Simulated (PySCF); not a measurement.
# metadifluorobenzene (C6H4F2): NMR shifts and electronic excitations in gas and solvents, part 2 of 2

PySCF 2.14.0. Atoms count from 0.

## 8. Excited states and response: PBE0/def2-SVPD

The job: settings as JSON, then the geometry in Å.

```
{"job": {"kind": "uv", "xc": "PBE0", "basis": "def2-SVPD", "dynamic": true, "nstates": 6, "ntriplets": 0}, "charge": 0, "multiplicity": 1}
F     -1.430978    -1.879416    -1.292660
C     -0.713281    -0.958945    -0.655081
C      0.637107    -1.191341    -0.418581
C      1.371765    -0.215275     0.252352
C      0.774491     0.969167     0.680167
C     -0.578320     1.160222     0.421385
F     -1.165327     2.284840     0.820986
C     -1.343511     0.210172    -0.245071
H      1.089218    -2.123407    -0.759869
H      2.433492    -0.381669     0.446894
H      1.335005     1.742265     1.207235
H     -2.403233     0.376262    -0.439304
```

With the program's defaults for keys left out, this is: TDDFT PBE0/def2-SVPD, vertical, gas phase, core orbitals frozen in the response.

What it wrote:

```text
coarse grid: 11168 points
cycle   1  E = -429.8475180911  dE =  1.369e+00  |g| = 5.589e-01  |ddm| = 8.748e+00
cycle   2  E = -429.8093967524  dE =  3.812e-02  |g| = 7.304e-01  |ddm| = 2.091e+00
cycle   3  E = -429.9059037898  dE = -9.651e-02  |g| = 8.800e-02  |ddm| = 1.105e+00
cycle   4  E = -429.9075339086  dE = -1.630e-03  |g| = 3.818e-02  |ddm| = 4.046e-01
cycle   5  E = -429.9079111828  dE = -3.773e-04  |g| = 1.026e-02  |ddm| = 1.266e-01
cycle   6  E = -429.9079359844  dE = -2.480e-05  |g| = 3.157e-03  |ddm| = 5.115e-02
cycle   7  E = -429.9079383476  dE = -2.363e-06  |g| = 9.555e-04  |ddm| = 8.571e-03
final grid: 111944 points
cycle   8  E = -429.9675061408  dE = -2.572e-05  |g| = 7.813e-03  |ddm| = 1.662e-01
cycle   9  E = -429.9674925690  dE =  1.357e-05  |g| = 1.168e-02  |ddm| = 4.215e-02
cycle  10  E = -429.9675197376  dE = -2.717e-05  |g| = 9.598e-04  |ddm| = 2.481e-02
cycle  11  E = -429.9675199318  dE = -1.943e-07  |g| = 1.825e-04  |ddm| = 2.979e-03
cycle  12  E = -429.9675199379  dE = -6.084e-09  |g| = 9.237e-05  |ddm| = 1.322e-03
cycle  13  E = -429.9675199402  dE = -2.253e-09  |g| = 2.661e-05  |ddm| = 2.668e-04
cycle  14  E = -429.9675199404  dE = -1.896e-10  |g| = 2.708e-06  |ddm| = 1.053e-04
converged SCF energy = -429.9675199404

Static polarisability (au): isotropic 67.726, principal 41.493 79.562 82.122

Singlet excitations
state   eV       nm        f      main configurations
  1   5.4079    229.3   0.01300   H->L 0.68, H-1->L+1 0.32
  2   6.1952    200.1   0.00010   H->L+1 0.50, H-1->L 0.49
  3   7.0574    175.7   0.53315   H-1->L 0.48, H->L+1 0.47
  4   7.1684    173.0   0.56361   H-1->L+1 0.66, H->L 0.30
  5   7.2013    172.2   0.00011   H->L+2 0.99
  6   7.3879    167.8   0.00000   H->L+3 0.95
```

Run time: 27 s. Hardware: 1 thread of Intel Xeon Platinum 8488C, shared host; peak memory 0.84 GiB.

The orbitals next to the gap, with their largest atomic shares:

```csv
orbital,eV,atoms
HOMO−3,-10.51,"C3 17 %, C2 14 %, C4 14 %"
HOMO−2,-10.50,"C3 14 %, C2 12 %, C4 12 %"
HOMO−1,-7.78,"C7 29 %, C3 21 %, C1 10 %"
HOMO,-7.41,"C2 21 %, C4 21 %, C5 15 %"
LUMO,-0.75,"C3 25 %, C7 20 %, C4 11 %"
LUMO+1,-0.40,"C5 20 %, C1 20 %, C4 16 %"
LUMO+2,0.97,"C3 21 %, H9 20 %, C2 12 %"
```

With each of the 6 states as a Gaussian band of 0.4 eV half-width at 1/e, the curve within the window shown has maxima at 229 nm (ε 530), 174 nm (ε 44,000) L/(mol cm). Beyond the last state computed it falls off for lack of states. The curve at chosen wavelengths:

nm, ε (L/mol/cm) and a bar:
```
      161       6025 ####
      165      17675 ############
      169      33417 #######################
      173      43129 ##############################
      176      41889 #############################
      180      31095 ######################
      184      17776 ############
      188       8092 ######
      192       3022 ##
      196        954 #
      199        372 
      203        118 
      207         89 
      211        146 
      215        245 
      219        361 
      222        440 
      226        510 
      230        525 
      234        484 
      238        405 
      242        311 
      245        242 
      249        162 
      253        102 
      257         60
```

Ground-state properties from the same run:

```csv
property,computed,measured
dipole moment (D),1.47,1.58
polarisability (Å³),10.04,–
HOMO–LUMO gap (eV),6.67,–
−ε(HOMO) (eV),7.41,–
C6 with itself (au),1866,–
```

Measured: gas; NIST CCCBDB Release 22 (SRD 101), experimental dipoles.

## 9. TDDFT and polarisability: PBE0/def2-SVPD in benzene

Same as in step 8 but for these lines:

```diff
@@ -1,2 +1,2 @@
-{"job": {"kind": "uv", "xc": "PBE0", "basis": "def2-SVPD", "dynamic": true, "nstates": 6, "ntriplets": 0}, "charge": 0, "multiplicity": 1}
+{"job": {"kind": "uv", "xc": "PBE0", "basis": "def2-SVPD", "solvent": "benzene", "nstates": 6, "ntriplets": 0}, "charge": 0, "multiplicity": 1}
 F     -1.430978    -1.879416    -1.292660
```

Method: TDDFT PBE0/def2-SVPD, vertical, IEF-PCM benzene (non-equilibrium linear response), core orbitals frozen in the response.

What it wrote:

```text
coarse grid: 11168 points
cycle   1  E = -429.8507163708  dE =  1.366e+00  |g| = 5.552e-01  |ddm| = 8.765e+00
cycle   2  E = -429.8143962779  dE =  3.632e-02  |g| = 7.199e-01  |ddm| = 2.070e+00
cycle   3  E = -429.9086258160  dE = -9.423e-02  |g| = 7.906e-02  |ddm| = 1.077e+00
cycle   4  E = -429.9098987186  dE = -1.273e-03  |g| = 3.383e-02  |ddm| = 3.579e-01
cycle   5  E = -429.9101880991  dE = -2.894e-04  |g| = 8.543e-03  |ddm| = 1.136e-01
cycle   6  E = -429.9102052627  dE = -1.716e-05  |g| = 2.412e-03  |ddm| = 4.537e-02
cycle   7  E = -429.9102066626  dE = -1.400e-06  |g| = 7.016e-04  |ddm| = 8.235e-03
final grid: 111944 points
cycle   8  E = -429.9697635460  dE = -2.645e-05  |g| = 7.600e-03  |ddm| = 1.677e-01
cycle   9  E = -429.9697524526  dE =  1.109e-05  |g| = 1.101e-02  |ddm| = 4.317e-02
cycle  10  E = -429.9697766151  dE = -2.416e-05  |g| = 9.733e-04  |ddm| = 2.462e-02
cycle  11  E = -429.9697768099  dE = -1.948e-07  |g| = 1.384e-04  |ddm| = 2.941e-03
cycle  12  E = -429.9697768137  dE = -3.763e-09  |g| = 4.621e-05  |ddm| = 1.198e-03
cycle  13  E = -429.9697768140  dE = -3.703e-10  |g| = 2.890e-05  |ddm| = 2.155e-04
converged SCF energy = -429.9697768140

Static polarisability (au): isotropic 77.862, principal 46.625 92.290 94.672

Singlet excitations
state   eV       nm        f      main configurations
  1   5.4075    229.3   0.01943   H->L 0.69, H-1->L+1 0.30
  2   6.1669    201.0   0.00001   H->L+1 0.50, H-1->L 0.49
  3   6.8494    181.0   0.69007   H-1->L 0.48, H->L+1 0.48
  4   6.9676    177.9   0.70898   H-1->L+1 0.68, H->L 0.29
  5   7.2521    171.0   0.00000   H->L+2 0.93
  6   7.3657    168.3   0.00001   H->L+3 0.90
```

Wall time 22 s (1 thread of Intel Xeon Platinum 8488C, shared host); peak memory 0.91 GiB.

Key values: HOMO -7.36 eV, LUMO -0.66 eV; lowest singlet 5.41 eV.

## 10. Excited states and response: PBE0/def2-SVPD in chloroform

Same as in step 9 but for these lines:

```diff
@@ -1,2 +1,2 @@
-{"job": {"kind": "uv", "xc": "PBE0", "basis": "def2-SVPD", "solvent": "benzene", "nstates": 6, "ntriplets": 0}, "charge": 0, "multiplicity": 1}
+{"job": {"kind": "uv", "xc": "PBE0", "basis": "def2-SVPD", "solvent": "chloroform", "nstates": 6, "ntriplets": 0}, "charge": 0, "multiplicity": 1}
 F     -1.430978    -1.879416    -1.292660
```

Method: TDDFT PBE0/def2-SVPD, vertical, IEF-PCM chloroform (non-equilibrium linear response), core orbitals frozen in the response.

What it wrote:

```text
coarse grid: 11168 points
cycle   1  E = -429.8524424282  dE =  1.364e+00  |g| = 5.534e-01  |ddm| = 8.774e+00
cycle   2  E = -429.8171932448  dE =  3.525e-02  |g| = 7.146e-01  |ddm| = 2.076e+00
cycle   3  E = -429.9101363547  dE = -9.294e-02  |g| = 7.472e-02  |ddm| = 1.063e+00
cycle   4  E = -429.9112496383  dE = -1.113e-03  |g| = 3.196e-02  |ddm| = 3.353e-01
cycle   5  E = -429.9115033773  dE = -2.537e-04  |g| = 7.971e-03  |ddm| = 1.089e-01
cycle   6  E = -429.9115181761  dE = -1.480e-05  |g| = 2.072e-03  |ddm| = 4.294e-02
cycle   7  E = -429.9115192137  dE = -1.038e-06  |g| = 5.126e-04  |ddm| = 8.077e-03
final grid: 111944 points
cycle   8  E = -429.9710700704  dE = -2.706e-05  |g| = 7.372e-03  |ddm| = 1.685e-01
cycle   9  E = -429.9710607212  dE =  9.349e-06  |g| = 1.045e-02  |ddm| = 4.329e-02
cycle  10  E = -429.9710824881  dE = -2.177e-05  |g| = 9.860e-04  |ddm| = 2.423e-02
cycle  11  E = -429.9710826834  dE = -1.953e-07  |g| = 1.259e-04  |ddm| = 2.923e-03
cycle  12  E = -429.9710826866  dE = -3.195e-09  |g| = 2.854e-05  |ddm| = 1.123e-03
cycle  13  E = -429.9710826867  dE = -1.223e-10  |g| = 1.901e-05  |ddm| = 2.074e-04
converged SCF energy = -429.9710826867

Static polarisability (au): isotropic 84.717, principal 50.812 100.658 102.680

Singlet excitations
state   eV       nm        f      main configurations
  1   5.4166    228.9   0.01770   H->L 0.69, H-1->L+1 0.31
  2   6.1756    200.8   0.00002   H->L+1 0.50, H-1->L 0.49
  3   6.8762    180.3   0.67712   H-1->L 0.49, H->L+1 0.48
  4   6.9875    177.4   0.69740   H-1->L+1 0.67, H->L 0.30
  5   7.2381    171.3   0.00000   H->L+2 0.95
  6   7.4194    167.1   0.00001   H->L+3 0.94
```

Wall time 22 s (1 thread of Intel Xeon Platinum 8488C, shared host); peak memory 0.91 GiB.

This run: HOMO -7.34 eV, LUMO -0.64 eV; lowest singlet 5.42 eV.

## 11. Comparing the runs: NMR shifts

Shifts (ppm) of some atoms, chosen among heavy atoms and hydrogens apart, means over like atoms, with basis size and wall time (the measured row can stand on another reference than the computed rows):

```csv
run,C1,C3,C2,C7,H9,H8,F0,functions,time
PBE0/pcSseg-1 in benzene,171.6,137.2,116.7,109.2,7.55,7.07,-107.7,156,16 s
PBE0/pcSseg-1 in chloroform,171.8,137.8,117.2,109.5,7.64,7.15,-108.5,156,14 s
PBE0/pcSseg-1 in dimethylsulfoxide,172.0,138.6,117.8,109.8,7.74,7.23,-109.1,156,14 s
WP04/pcSseg-1 in chloroform,172.6,137.0,118.8,111.0,7.34,6.95,-112.9,156,15 s
wB97X-D/pcSseg-1 in chloroform,173.3,139.5,118.3,110.6,7.67,7.17,-106.9,156,19 s
measured,–,–,–,–,–,–,-110.5,–,–
```

Measured: G. Saielli, R. Bini, A. Bagno, Computational 19F NMR. 2. Organic compounds, RSC Adv. 2014, ESI (exp. from Berger-Braun-Kalinowski 1994 and Everett 1995).

## 12. Comparing the runs: electronic excitations

Excitations and ground-state properties, with basis size and wall time:

```csv
run,lowest singlet (eV),brightest (eV),f,gap (eV),α (Å³),μ (D),functions,time
PBE0/def2-SVPD,5.41,7.17,0.564,6.67,10.04,1.47,198,27 s
PBE0/def2-SVPD in benzene,5.41,6.97,0.709,6.69,11.54,1.66,198,22 s
PBE0/def2-SVPD in chloroform,5.42,6.99,0.697,6.71,12.55,1.77,198,22 s
```

The continuum's effect on the ground state:

```csv
solvent,ε,polarisation energy (Eh),μ (D)
benzene,2.27,-0.0024,1.66
chloroform,4.71,-0.0039,1.77
```

## 13. What came out

What follows sums up all 2 parts.

| quantity | value |
| --- | --- |
| point group | C2v |
| rotational constants (main isotopes) | 3.76, 1.76, 1.20 GHz |
| ¹³C shifts against TMS (PBE0/pcSseg-1, benzene, means over atoms taken as alike) | 171.6, 137.2, 116.7, 109.2 ppm |
| ¹H shifts against TMS (PBE0/pcSseg-1, benzene, means over atoms taken as alike) | 7.55, 7.07, 6.96 ppm |
| ¹⁹F shifts against CFCl3 (PBE0/pcSseg-1, benzene, means over atoms taken as alike) | -107.7 ppm |
| measured, and computed on the same scale | F0 δ -110.5, -107.7 ppm |
| lowest singlet (PBE0/def2-SVPD) | 5.41 eV (229 nm), f = 0.013 |
| brightest single state of those computed | state 4, 7.17 eV, f = 0.564 |
| range of the shift of F0 (PBE0/pcSseg-1 runs) | -109.1 to -107.7 ppm |
| range of the lowest singlet | 5.41 to 5.42 eV |

In words: The optimisation took 8 steps and gained 0.128 eV; among the close pairs (by a distance rule), C3–H9 changed most, from 1.045 to 1.092 Å. At PBE0/pcSseg-1: The widest tensor belongs to C3: span 236 ppm, with a paramagnetic part of -207 ppm. The one measured ¹⁹F shift is missed by +2.8 ppm (computed less measured, unscaled). NICS(1)zz of -27 ppm above the planar ring from C1 marks a diatropic (aromatic) ring current. The first singlet state (HOMO→LUMO 0.68, HOMO−1→LUMO+1 0.32) lies at 5.41 eV and is weak; of the 6 states computed, the strongest absorption comes from state 4 at 7.17 eV. The dipole moment, 1.47 D, compares with 1.58 D measured (one conformer here). At one level, PBE0/pcSseg-1: In ppm, F0 (with its like atoms) moves most: its shift spreads over 1.4 ppm, from -109.1 (PBE0/pcSseg-1 in dimethylsulfoxide) to -107.7 (PBE0/pcSseg-1 in benzene). The continuum holds electrostatics alone: no hydrogen bonds to the solvent, and the gas-phase geometry is kept.
